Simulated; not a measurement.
# ZrTiN: a trial structure relaxed, part 2 of 3

The task: take a trial cell of ZrTiN to zero force and stress.

DFT PBE, scalar-relativistic, plane waves, PAW. Earlier steps stand in the parts before.

## 3. A loose first relaxation

File input.yaml:

```yaml
crystal:
  lattice:
    - [3.69936536, 0.0, 0.0]
    - [-1.84968268, 3.20374438, 0.0]
    - [0.0, 0.0, 3.93753084]
  atoms:
    - { symbol: Zr, position: [0.66666667, 0.33333333, 0.5] }
    - { symbol: Ti, position: [0.33333333, 0.66666667, 0.5], spin: 1.0 }
    - { symbol: "N", position: [0.0, 0.0, 0.0] }
basis:
  ecutwfc: 420
kpoints:
  mp_grid: { grid: [6, 6, 4] }
hamiltonian:
  xc: pbe
scf:
  occupations: { method: gaussian, width: 0.1 }
  lower_state_search: "off"
output:
  forces: true
  stress: true
  eigenvalues: true
  populations: true
magnetization:
  spin_polarized: true
relax:
  adjacent_minimum: "off"
  f_tol: 0.04
  max_steps: 70
  cell: { stress_tol: 0.4 }
```

Started as:

```
$ dft run input.yaml --threads 1 --pin off --max-ram 2560MiB --backend cpu --events-out ev --progress --plain --runs-dir out
```

The log of the run:

```text
Warning: RAYON_NUM_THREADS=1 ignored (pool sized by the plan → 1); use --threads N
Engine: dft, x86_64-unknown-linux-gnu
Pseudopotentials: kind: paw
Pseudopotential: Zr, paw, valence charge 12, recommended cutoff 420 eV (normal), Zr.paw
Pseudopotential: Ti, paw, valence charge 12, recommended cutoff 420 eV (normal), Ti.paw
Pseudopotential: N, paw, valence charge 5, recommended cutoff 420 eV (normal), N.paw
Functional definition: PBE
  parameter kappa = 0.804
  parameter beta = 0.06672455060314922
  exchange = pbe_x(kappa = kappa, mu = beta*pi^2/3)
  correlation = pbe_c(beta = beta)
Crystal: 3 atoms, lattice volume = 46.667 Å³
Basis set: ecut = 420 eV, 901 PW (Γ), exchange–correlation on 50×50×54 points (8 copies of the dense FFT grid, shifted against one another)
Bands: 19, of which v1, the nominal top of the filled ones, is band 15 counted from 1 (14 counted from 0)
Symmetry: 12 space group operations
Space group: P-6m2 (ITA 187), of the structure as read, at distance tolerance 3.6e-5 Å
Magnetic group: BNS 187.209 (UNI 1439), of the structure as read, at distance tolerance 3.6e-5 Å
k-points: 21 of 144 (time reversal used)
Non-local potential: Zr, projectors of the file, l = 0: 3, l = 1: 2, l = 2: 2, l = 3: 2
Non-local potential: Ti, projectors of the file, l = 0: 3, l = 1: 2, l = 2: 3, l = 3: 1
Non-local potential: N, projectors of the file, l = 0: 2, l = 1: 2, l = 2: 1
PAW form: soft (Blöchl's): semilocal exchange-correlation on the pseudo side does not see the compensation charge
PAW one-centre angular grid: Zr, 590 points (default); XC on 64 Gauss nodes
PAW one-centre angular grid: Ti, 590 points (default); XC on 64 Gauss nodes
PAW one-centre angular grid: N, 110 points (default); XC on 64 Gauss nodes
Initial density: superposition of atomic densities (chi_scale 0.1, normalization cell, long waves kept (reshape's long-wave potential 0.00 eV rms))
Starting moments: Σ|m| = 1 μB on 1 of 3 sites
Initial wavefunctions: pseudopotential atomic-orbital guess
Functional: x = pbe(κ = 0.804, μ = 0.2195149727645171), c = pbe(β = 0.06672455060314922)
SCF iter   1: F=—  HF=-7070.717736 eV  |F-HF|=—  |Δ(HF+E_count)|=         —  Δρ=1.72e-1 (↑1.48e-1 ↓1.72e-1)  dr2=9.61e1  dr2_m=1.51e-1  M=0.510 μB ∫|m|=0.658 μB  β_m=0.30  ethr=3.10e-3  ⟨swp⟩=4.6  Hψ=3367  notcnv=0
preconditioner: auto → none  [metal: Δε(μ)=0.029 eV  Ē_g=5.141 eV  σ=0.100 eV  W_gap=0.16  n_scr=8 (ndim 8)  ℏωp=19.6 eV  f_vac=0.000  D(μ)=2.96/eV (n_scr^D=22)  sad-step TF]
SCF iter   2: F=—  HF=-7061.192492 eV  |F-HF|=—  |Δ(HF+E_count)|=    9.53e0  Δρ=6.38e-2 (↑6.38e-2 ↓3.56e-2)  dr2=4.41e0  dr2_m=2.85e-1  M=0.260 μB ∫|m|=0.324 μB  β_m=0.30  ethr=3.10e-3  ⟨swp⟩=3.4  Hψ=2137  notcnv=0  defer=5
SCF iter   3: F=—  HF=-7060.215729 eV  |F-HF|=—  |Δ(HF+E_count)|=   9.77e-1  Δρ=3.09e-2 (↑2.67e-2 ↓3.09e-2)  dr2=1.33e0  dr2_m=9.62e-2  M=0.403 μB ∫|m|=0.428 μB  β_m=0.30  ethr=3.10e-3  ⟨swp⟩=3.0  Hψ=1891  notcnv=0  defer=5
SCF iter   4: F=—  HF=-7060.007485 eV  |F-HF|=—  |Δ(HF+E_count)|=   2.08e-1  Δρ=2.40e-2 (↑2.40e-2 ↓1.32e-2)  dr2=3.85e-1  dr2_m=8.61e-2  M=0.263 μB ∫|m|=0.307 μB  β_m=0.30  ethr=3.10e-3  ⟨swp⟩=2.5  Hψ=1380  notcnv=0  defer=5
SCF iter   5: F=—  HF=-7059.938518 eV  |F-HF|=—  |Δ(HF+E_count)|=   6.90e-2  Δρ=1.01e-2 (↑1.01e-2 ↓9.88e-3)  dr2=2.07e-2  dr2_m=3.53e-2  M=0.350 μB ∫|m|=0.373 μB  β_m=0.30  ethr=1.33e-3  ⟨swp⟩=2.6  Hψ=1349  notcnv=0  defer=6
SCF iter   6: F=—  HF=-7059.945291 eV  |F-HF|=—  |Δ(HF+E_count)|=   6.77e-3  Δρ=8.32e-3 (↑8.32e-3 ↓7.06e-3)  dr2=3.14e-3  dr2_m=2.45e-2  M=0.310 μB ∫|m|=0.338 μB  β_m=0.30  ethr=7.13e-5  ⟨swp⟩=2.9  Hψ=1712  notcnv=0  defer=5
SCF iter   7: F=—  HF=-7059.949990 eV  |F-HF|=—  |Δ(HF+E_count)|=   4.70e-3  Δρ=6.21e-3 (↑5.95e-3 ↓6.21e-3)  dr2=1.87e-4  dr2_m=1.57e-2  M=0.287 μB ∫|m|=0.316 μB  β_m=0.30  ethr=1.08e-5  ⟨swp⟩=2.3  Hψ=1356  notcnv=0  defer=5
Mixer restart at iter 7: flushing history
spin-set hold released at iteration 7 (site moments contracting): the magnetisation degrees of freedom join the quasi-Newton model from the next iteration; the mixer history was flushed
SCF iter   8: F=—  HF=-7059.952508 eV  |F-HF|=—  |Δ(HF+E_count)|=   2.52e-3  Δρ=4.99e-3 (↑4.99e-3 ↓4.97e-3)  dr2=1.07e-4  dr2_m=1.06e-2  M=0.264 μB ∫|m|=0.294 μB  β_m=0.50  ethr=6.45e-7  ⟨swp⟩=2.0  Hψ=1215  notcnv=0  defer=5
SCF iter   9: F=—  HF=-7059.958316 eV  |F-HF|=—  |Δ(HF+E_count)|=   5.81e-3  Δρ=2.29e-3 (↑1.48e-3 ↓2.29e-3)  dr2=4.26e-3  dr2_m=9.59e-4  M=0.178 μB ∫|m|=0.207 μB  β_m=0.46  ethr=3.70e-7  ⟨swp⟩=2.9  Hψ=1576  notcnv=0  defer=5
SCF iter  10: F=—  HF=-7059.958247 eV  |F-HF|=—  |Δ(HF+E_count)|=   6.93e-5  Δρ=9.81e-4 (↑7.25e-4 ↓9.81e-4)  dr2=4.48e-4  dr2_m=2.64e-4  M=0.142 μB ∫|m|=0.171 μB  β_m=0.59  ethr=3.70e-7  ⟨swp⟩=2.8  Hψ=1542  notcnv=0  defer=5
SCF iter  11: F=—  HF=-7059.958898 eV  |F-HF|=—  |Δ(HF+E_count)|=   6.51e-4  Δρ=1.33e-3 (↑1.33e-3 ↓7.96e-4)  dr2=2.55e-3  dr2_m=1.45e-4  M=0.121 μB ∫|m|=0.146 μB  β_m=0.44  ethr=3.70e-7  ⟨swp⟩=2.5  Hψ=1533  notcnv=0  defer=5  recentre
SCF iter  12: F=—  HF=-7059.958689 eV  |F-HF|=—  |Δ(HF+E_count)|=   2.08e-4  Δρ=6.92e-4 (↑5.00e-4 ↓6.92e-4)  dr2=1.39e-4  dr2_m=1.38e-4  M=0.111 μB ∫|m|=0.136 μB  β_m=0.72  ethr=3.70e-7  ⟨swp⟩=2.2  Hψ=1429  notcnv=0  defer=5
SCF iter  13: F=—  HF=-7059.959201 eV  |F-HF|=—  |Δ(HF+E_count)|=   5.11e-4  Δρ=3.13e-4 (↑3.13e-4 ↓2.15e-4)  dr2=1.46e-5  dr2_m=2.89e-5  M=0.044 μB ∫|m|=0.057 μB  β_m=0.86  ethr=3.70e-7  ⟨swp⟩=2.1  Hψ=1422  notcnv=0  defer=5
SCF iter  14: F=—  HF=-7059.959392 eV  |F-HF|=—  |Δ(HF+E_count)|=   1.92e-4  Δρ=1.32e-4 (↑1.32e-4 ↓1.28e-4)  dr2=1.10e-5  dr2_m=4.86e-6  M=0.008 μB ∫|m|=0.013 μB  β_m=0.81  ethr=5.04e-8  ⟨swp⟩=2.2  Hψ=1435  notcnv=0  defer=5
SCF iter  15: F=—  HF=-7059.959396 eV  |F-HF|=—  |Δ(HF+E_count)|=   3.89e-6  Δρ=6.31e-5 (↑5.87e-5 ↓6.31e-5)  dr2=9.34e-7  dr2_m=1.38e-6  M=-0.006 μB ∫|m|=0.006 μB  β_m=0.85  ethr=3.78e-8  ⟨swp⟩=2.0  Hψ=1378  notcnv=0  defer=5
SCF iter  16: F=—  HF=-7059.959399 eV  |F-HF|=—  |Δ(HF+E_count)|=   2.68e-6  Δρ=2.58e-5 (↑2.39e-5 ↓2.58e-5)  dr2=5.78e-7  dr2_m=1.61e-7  M=-0.002 μB ∫|m|=0.002 μB  β_m=0.84  ethr=3.22e-9  ⟨swp⟩=2.0  Hψ=1416  notcnv=0  defer=5
SCF iter  17: F=—  HF=-7059.959399 eV  |F-HF|=—  |Δ(HF+E_count)|=   2.95e-7  Δρ=1.59e-5 (↑9.93e-6 ↓1.59e-5)  dr2=4.38e-7  dr2_m=1.99e-8  M=-0.000 μB ∫|m|=0.000 μB  β_m=0.77  ethr=1.99e-9  ⟨swp⟩=2.1  Hψ=1241  notcnv=0  defer=5
iter 18 did not close the SCF: its close was put off for a magnetic moment that had not settled (scf_convergence_deferred on its scf_iter line)
SCF iter  18: F=-7059.959399 eV  HF=-7059.959399 eV  |F-HF|=6.77e-9  |Δ(HF+E_count)|=   4.72e-8  Δρ=4.92e-6 (↑4.92e-6 ↓3.28e-6)  dr2=1.24e-8  dr2_m=5.87e-9  M=0.001 μB ∫|m|=0.001 μB  β_m=0.81  ethr=3.45e-10  ⟨swp⟩=3.5  Hψ=2810  notcnv=0
iter 19 did not close the SCF: its close was put off for a magnetic moment that had not settled (scf_convergence_deferred on its scf_iter line)
SCF iter  19: F=-7059.959399 eV  HF=-7059.959399 eV  |F-HF|=1.58e-10  |Δ(HF+E_count)|=   1.61e-8  Δρ=1.44e-6 (↑1.24e-6 ↓1.44e-6)  dr2=9.01e-10  dr2_m=6.25e-10  M=-0.000 μB ∫|m|=0.000 μB  β_m=0.90  ethr=4.27e-11  ⟨swp⟩=2.0  Hψ=2486  notcnv=0
iter 20 did not close the SCF: its close was put off for a magnetic moment that had not settled (scf_convergence_deferred on its scf_iter line)
SCF iter  20: F=-7059.959399 eV  HF=-7059.959399 eV  |F-HF|=1.82e-11  |Δ(HF+E_count)|=  7.42e-10  Δρ=3.87e-7 (↑3.87e-7 ↓3.28e-7)  dr2=3.67e-11  dr2_m=4.48e-11  M=-0.000 μB ∫|m|=0.000 μB  β_m=0.86  ethr=3.11e-12  ⟨swp⟩=1.0  Hψ=2243  notcnv=0
SCF iter  21: F=-7059.959399 eV  HF=-7059.959399 eV  |F-HF|=1.35e-9  |Δ(HF+E_count)|=  3.06e-10  Δρ=7.30e-7 (↑6.95e-7 ↓7.30e-7)  dr2=1.42e-9  dr2_m=3.24e-12  M=-0.000 μB ∫|m|=0.000 μB  ethr=1.00e-12  ⟨swp⟩=1.0  Hψ=2305  notcnv=0
WARN: the starting moments were not kept: the SCF closed with an absolute magnetisation of 1.1e-5 μB, where they sum to 1 μB in size (1 site). That is at most 0.1 of that sum. Measured as dr2_m measures the in/out step, that magnetisation stands 2.2e-11 eV from none, at or under the dr2_threshold of 1.0e-7 eV: it is no larger than a step whose dr2_m would equal this threshold. The system may hold no moment; this SCF shows only that its start led to no more than that. To try another start: raise the starting moments (crystal.atoms[].spin, magnetization.per_species, magnetization.initial_magnetization, or on a non-collinear deck that types none of these the spinor_matrix: blocks that start its atoms; where the total moment is fixed, keep their sum and leave initial_magnetization as it is; typed ones take the place of any that the run laid by itself, positive ones on a crystal's lanthanoids without a Hubbard term where scf.initial_density.shell_occupations: [] is typed) or, if the notice of its spin-set hold's release reads "site moments contracting" or "site moments show no strong build", lengthen the hold (scf.mixing.spin_hold: { on: { confirm: 4 } }). Each may lead to a state that holds a moment. A second SCF, from the converged charge density, with the starting moments and any scf.initial_density.shell_occupations laid on it anew, would have followed, and was not run: the deck does not ask for one (magnetization.retry_lost_moments is false, the default). To let it run, set magnetization.retry_lost_moments: true and run the deck again, where that key's refused combinations let it; where memory then withholds it, that run's warning says so.
SCF 1 converged in 21 iterations: F = -7059.959399 eV  dr2 = 1.42e-9
relax step   1: F+E_penalty+E_count = -7059.95939913 eV  Δ(F+E_penalty+E_count) = +0.000e0 eV  max|allowed force component| = 2.220e-16 eV/Å  Δτ_max = 0.0000 Å  P = +8.684 GPa  Ω = 46.667 Å³  (21 SCF iters, dr2 threshold 1.00e-7 eV, accepted)
[... from here on, the SCF cycles and remarks between the steps are left out ...]
relax step   2: F+E_penalty+E_count = -7060.85414655 eV  Δ(F+E_penalty+E_count) = -8.947e-1 eV  max|allowed force component| = 6.476e-16 eV/Å  Δτ_max = 0.0000 Å  P = +3.211 GPa  Ω = 46.758 Å³  energy of the carried Pulay correction = -5.180e-4 eV  (16 SCF iters, dr2 threshold 3.00e-7 eV, accepted)
relax step   3: F+E_penalty+E_count = -7061.52481806 eV  Δ(F+E_penalty+E_count) = -6.707e-1 eV  max|allowed force component| = 2.097e-16 eV/Å  Δτ_max = 0.0000 Å  P = +0.906 GPa  Ω = 46.073 Å³  energy of the carried Pulay correction = +2.375e-4 eV  (18 SCF iters, dr2 threshold 3.00e-7 eV, accepted)
relax step   4: F+E_penalty+E_count = -7062.09940008 eV  Δ(F+E_penalty+E_count) = -5.746e-1 eV  max|allowed force component| = 2.683e-16 eV/Å  Δτ_max = 0.0000 Å  P = -0.104 GPa  Ω = 45.040 Å³  energy of the carried Pulay correction = +1.601e-3 eV  (18 SCF iters, dr2 threshold 3.00e-7 eV, accepted)
relax step   5: F+E_penalty+E_count = -7062.59698778 eV  Δ(F+E_penalty+E_count) = -4.976e-1 eV  max|allowed force component| = 1.095e-16 eV/Å  Δτ_max = 0.0000 Å  P = +0.104 GPa  Ω = 43.754 Å³  energy of the carried Pulay correction = +3.443e-3 eV  (18 SCF iters, dr2 threshold 3.00e-7 eV, accepted)
relax step   6: F+E_penalty+E_count = -7062.97203706 eV  Δ(F+E_penalty+E_count) = -3.750e-1 eV  max|allowed force component| = 9.869e-17 eV/Å  Δτ_max = 0.0000 Å  P = -2.051 GPa  Ω = 43.557 Å³  energy of the carried Pulay correction = +3.394e-3 eV  (18 SCF iters, dr2 threshold 3.00e-7 eV, accepted)
relax step   7: F+E_penalty+E_count = -7063.01588344 eV  Δ(F+E_penalty+E_count) = -4.385e-2 eV  max|allowed force component| = 1.357e-16 eV/Å  Δτ_max = 0.0000 Å  P = -1.070 GPa  Ω = 43.031 Å³  energy of the carried Pulay correction = +4.178e-3 eV  (16 SCF iters, dr2 threshold 3.00e-7 eV, accepted)
relax step   8: F+E_penalty+E_count = -7063.02070806 eV  Δ(F+E_penalty+E_count) = -4.825e-3 eV  max|allowed force component| = 9.869e-17 eV/Å  Δτ_max = 0.0000 Å  P = -0.019 GPa  Ω = 42.606 Å³  energy of the carried Pulay correction = +4.881e-3 eV  (16 SCF iters, dr2 threshold 3.00e-7 eV, accepted)
relax step   9: F+E_penalty+E_count = -7063.04720141 eV  Δ(F+E_penalty+E_count) = -2.649e-2 eV  max|allowed force component| = 9.252e-17 eV/Å  Δτ_max = 0.0000 Å  P = +0.672 GPa  Ω = 42.606 Å³  stress off target by 1.20e0 GPa  SCF on the basis re-selected at this cell (its energy is not comparable with the rows above)  (8 SCF iters)
relax step  10: F+E_penalty+E_count = -7063.04849739 eV  Δ(F+E_penalty+E_count) = -1.296e-3 eV  max|allowed force component| = 7.093e-17 eV/Å  Δτ_max = 0.0000 Å  P = +0.307 GPa  Ω = 42.768 Å³  energy of the carried Pulay correction = -2.065e-4 eV  (12 SCF iters, dr2 threshold 3.00e-7 eV, accepted)
relax step  11: F+E_penalty+E_count = -7063.04872576 eV  Δ(F+E_penalty+E_count) = -2.284e-4 eV  max|allowed force component| = 1.434e-16 eV/Å  Δτ_max = 0.0000 Å  P = +0.016 GPa  Ω = 42.903 Å³  energy of the carried Pulay correction = -3.797e-4 eV  (13 SCF iters, dr2 threshold 3.00e-7 eV, accepted)
relax step  12: F+E_penalty+E_count = -7063.04916857 eV  Δ(F+E_penalty+E_count) = -4.428e-4 eV  max|allowed force component| = 9.406e-17 eV/Å  Δτ_max = 0.0000 Å  P = +0.028 GPa  Ω = 42.903 Å³  stress off target by 7.72e-2 GPa  SCF on the basis re-selected at this cell (its energy is not comparable with the rows above)  (11 SCF iters)
basis re-selected at this cell: Δ(F+E_penalty+E_count) = -4.428e-4 eV, ΔP = +0.012 GPa vs the last step (what re-selecting the basis moved, of the pressure what is left beyond the Pulay correction that the steps carried, after the strain that the cell walked since its last selection, with what the two solves' SCF thresholds leave and, on support functions, any second-order correction that the steps lacked; it is no measure of the basis error at this ecutwfc). This SCF's stress stands 7.72e-2 GPa from its target on what of the cell is left free (relax.cell.stress_tol is 4.00e-1 GPa) and its largest allowed force component is 9.41e-17 eV/Å (relax.f_tol is 4.00e-2 eV/Å): within both
SCF converged after 11 iterations
Magnetization: -0.0005 μB (14.4997 up, 14.5003 down)
Absolute magnetization: 0.0005 μB (∫|ρ↑−ρ↓|, with the PAW one-centre terms)
Spin contamination: 0.0000 ħ² per cell (⟨S²⟩ above its minimum at these occupations)
Per-site moments (μB) at R_I (Å): [(-4.181385776343714e-5, 0.990177999709026), (-0.00017830922930999664, 0.990177999709026), (-0.00014089215721857525, 1.15318545119461)]
Free energy (F): -7063.049169 eV
Harris-Foulkes:  -7063.049169 eV  (|F-HF|=1.55e-11)
Internal energy: -7063.025552 eV  (E = F + TS)
E sigma→0 (E₀):  -7063.037360 eV
Entropy (-TS):   -0.023617 eV (-7.872 meV/atom)
Fermi energy:    14.424392 eV
--- Per-component energies (eV) ---
  E_band       = -196.178512
  E_kinetic    = 738.081627
  E_local      = -1549.415773  (includes V_loc(G=0)·N_el)
  E_nonlocal   = 141.512880
  E_hartree    = 568.495619
  E_xc         = -318.925277
  E_vxc        = -389.080710  (∫ρ·V_xc dr)
  E_paw        = -4131.217984  (= ΣΔE_a)
  E_vpaw       = -274.267988  (= ΣTr[D̂ρ^β])
  E_aug_tail   = 0.000247  (compensation charges beyond the density's cutoff)
  E_ewald      = -2511.556890
  E_smearing   = -0.023617  (= −TS)
  E_closure    = 0.000000  (closes the sum)
  Σ components = -7063.049169   (vs F -7063.049169, Δ=0.00e0)
--- Forces (eV/Å), atoms counted from 1 ---
  atom   1  Zr    -0.00000000    -0.00000000     0.00000000
  atom   2  Ti    -0.00000000     0.00000000    -0.00000000
  atom   3  N     -0.00000000     0.00000000     0.00000000
  max |Σ_I F_I| component: 2.17e-16 eV/Å
--- Stress (GPa, compression-positive) ---
        0.077182      -0.000000       0.000000
        0.000000       0.077182      -0.000000
        0.000000      -0.000000      -0.071375
  P = ⅓ Tr σ = 0.0277 GPa (0.277 kbar)
--- Band table (eV; the first three rows and the last of 42) ---
  k-point 0 ↑: bands = ["-41.9307", "-34.0052", "-18.4907", "-18.4907", "-18.0088", "-12.1455", "-12.1455", "-11.3794", "0.6009", "10.9060", "10.9060", "11.8937", "14.0896", "14.5199", "15.2129", "15.7271", "15.7271", "16.0888", "16.0888"]
  k-point 1 ↑: bands = ["-41.9056", "-33.9236", "-18.4636", "-18.4636", "-18.2225", "-12.0687", "-12.0670", "-12.0670", "1.1580", "11.3399", "11.3399", "11.3418", "13.8749", "13.8749", "14.1450", "16.0798", "16.1705", "16.1705", "16.7177"]
  k-point 2 ↑: bands = ["-41.8804", "-33.8402", "-18.4363", "-18.4363", "-18.4315", "-12.6981", "-11.9868", "-11.9868", "1.8209", "9.6225", "11.8477", "11.8477", "12.6636", "12.6636", "15.5686", "15.5686", "16.3425", "16.3425", "16.4245"]
  k-point 20 ↓: bands = ["-41.8691", "-33.8793", "-18.5037", "-18.4149", "-18.2801", "-12.7124", "-12.1380", "-11.8706", "1.6260", "9.9840", "10.3112", "11.2303", "12.8091", "14.7954", "14.9491", "14.9659", "16.6472", "17.3187", "18.4028"]
--- Relaxed structure (10 steps of the walk, 10 accepted, 2 SCFs on fresh bases) ---
  F+E_penalty+E_count = -7063.04916857 eV   max|allowed force component| = 9.406e-17 eV/Å   (the final SCF, on the basis selected at the relaxed cell)
  cell:  # Å, volume = 42.9031 Å³
    - [4.157669343110193, 2.1108631795884487e-33, 0.0]
    - [-2.0788346715550965, 3.600647271669186, 0.0]
    - [0.0, 0.0, 2.865877890028285]
  atoms:
    - { symbol: Zr, position: [0.6666666666666666, 0.3333333333333334, 0.5000000000000001] }
    - { symbol: Ti, position: [0.3333333333333334, 0.6666666666666669, 0.5000000000000001] }
    - { symbol: N, position: [1.0258942662960915e-35, 6.6794410125518e-35, 0.0] }
--- Löwdin populations: 3 sites ---
  site symbol       q [e]    m [muB]
     0     Zr     11.7376    -0.0001
     1     Ti     11.4596    -0.0003
     2      N      5.6796    -0.0002
  spilling = 0.004249 (of n_electrons = 29.000000)
```

Run time: 4.7 min. Hardware: 1 thread of Intel Xeon at 2.50GHz (Skylake/Cascade Lake), shared host; peak memory 0.39 GiB.

The steps of the relaxation:

| step | energy from step 1 (eV/cell) | largest force component (eV/Å) | pressure (GPa) | volume (Å³) |
| --- | --- | --- | --- | --- |
| 1 | 0.0000 | 0.0000 | 8.68 | 46.67 |
| 2 | -0.8947 | 0.0000 | 3.21 | 46.76 |
| 3 | -1.5654 | 0.0000 | 0.91 | 46.07 |
| 4 | -2.1400 | 0.0000 | -0.10 | 45.04 |
| 5 | -2.6376 | 0.0000 | 0.10 | 43.75 |
| 6 | -3.0126 | 0.0000 | -2.05 | 43.56 |
| 7 | -3.0565 | 0.0000 | -1.07 | 43.03 |
| 8 | -3.0613 | 0.0000 | -0.02 | 42.61 |
| 9 | -3.0878 | 0.0000 | 0.67 | 42.61 |
| 10 | -3.0891 | 0.0000 | 0.31 | 42.77 |
| 11 | -3.0893 | 0.0000 | 0.02 | 42.90 |
| 12 | -3.0898 | 0.0000 | 0.03 | 42.90 |

Step 1 is the start. Steps 9, 12 each repeat the geometry before them on a plane-wave basis chosen anew, so the energy can jump there without any move.

|  | before | after | change |
| --- | --- | --- | --- |
| a (Å) | 3.699 | 4.158 | +12.4 % |
| b (Å) | 3.699 | 4.158 | +12.4 % |
| c (Å) | 3.938 | 2.866 | -27.2 % |
| volume (Å³/atom) | 15.56 | 14.30 | -8.1 % |
| shortest distance (Å) | 2.136 | 2.400 | +12.4 % |
| space group (0.01 Å) | P-6m2 | P-6m2 | same |

The run keeps the 12 symmetry operations of the start, so it could not have lowered the symmetry.

By site:

```
atom  Löwdin electrons
 Zr1             11.74
 Ti2             11.46
  N3              5.68
```

## 4. Another rough relaxation

The end of the coarse run is made exact in the group found at a tolerance of 0.06 Å and reduced to its primitive cell. The moments had died out, so spin is switched off.

File input.yaml:

```yaml
crystal:
  lattice:
    - [4.1576693431, 0.0, 0.0]
    - [-2.0788346716, 3.6006472717, 0.0]
    - [0.0, 0.0, 2.86587789]
  atoms:
    - { symbol: Zr, position: [0.6666666667, 0.3333333333, 0.5] }
    - { symbol: Ti, position: [0.3333333333, 0.6666666667, 0.5] }
    - { symbol: "N", position: [0.0, 0.0, 0.0] }
basis:
  ecutwfc: 420
kpoints:
  mp_grid: { grid: [6, 6, 6] }
hamiltonian:
  xc: pbe
scf:
  occupations: { method: gaussian, width: 0.1 }
  lower_state_search: "off"
output:
  forces: true
  stress: true
  eigenvalues: true
relax:
  adjacent_minimum: "off"
  f_tol: 0.04
  max_steps: 70
  cell: { stress_tol: 0.4 }
```

Started as:

```
$ dft run input.yaml --threads 1 --pin off --max-ram 2560MiB --backend cpu --events-out ev --progress --plain --runs-dir out
```

The log of the run (excerpt; [...] marks lines left out):

```text
[...]
relax step   5: F+E_penalty+E_count = -7063.08638973 eV  Δ(F+E_penalty+E_count) = -6.652e-4 eV  max|allowed force component| = 8.018e-17 eV/Å  Δτ_max = 0.0000 Å  P = -0.066 GPa  Ω = 43.254 Å³  stress off target by 1.65e-1 GPa  SCF on the basis re-selected at this cell (its energy is not [...]
SCF converged after 6 iterations
Free energy (F): -7063.086390 eV
[...]
E sigma→0 (E₀):  -7063.073515 eV
[...]
  cell:  # Å, volume = 43.2536 Å³
    - [4.221328305184843, 2.930951754610858e-11, 0.0]
    - [-2.1106641526178045, 3.655777549989729, 0.0]
    - [0.0, 0.0, 2.802804919984006]
  atoms:
    - { symbol: Zr, position: [0.6666666666666667, 0.3333333333333333, 0.5000000000000001] }
    - { symbol: Ti, position: [0.33333333333333337, 0.6666666666666667, 0.5000000000000001] }
    - { symbol: N, position: [-2.019492650504253e-34, 4.903106717244566e-35, 0.0] }
```

It took 35 s on 1 thread of Intel Xeon at 2.50GHz (Skylake/Cascade Lake), shared host; peak memory 0.38 GiB.

[end of part 2 of 3]
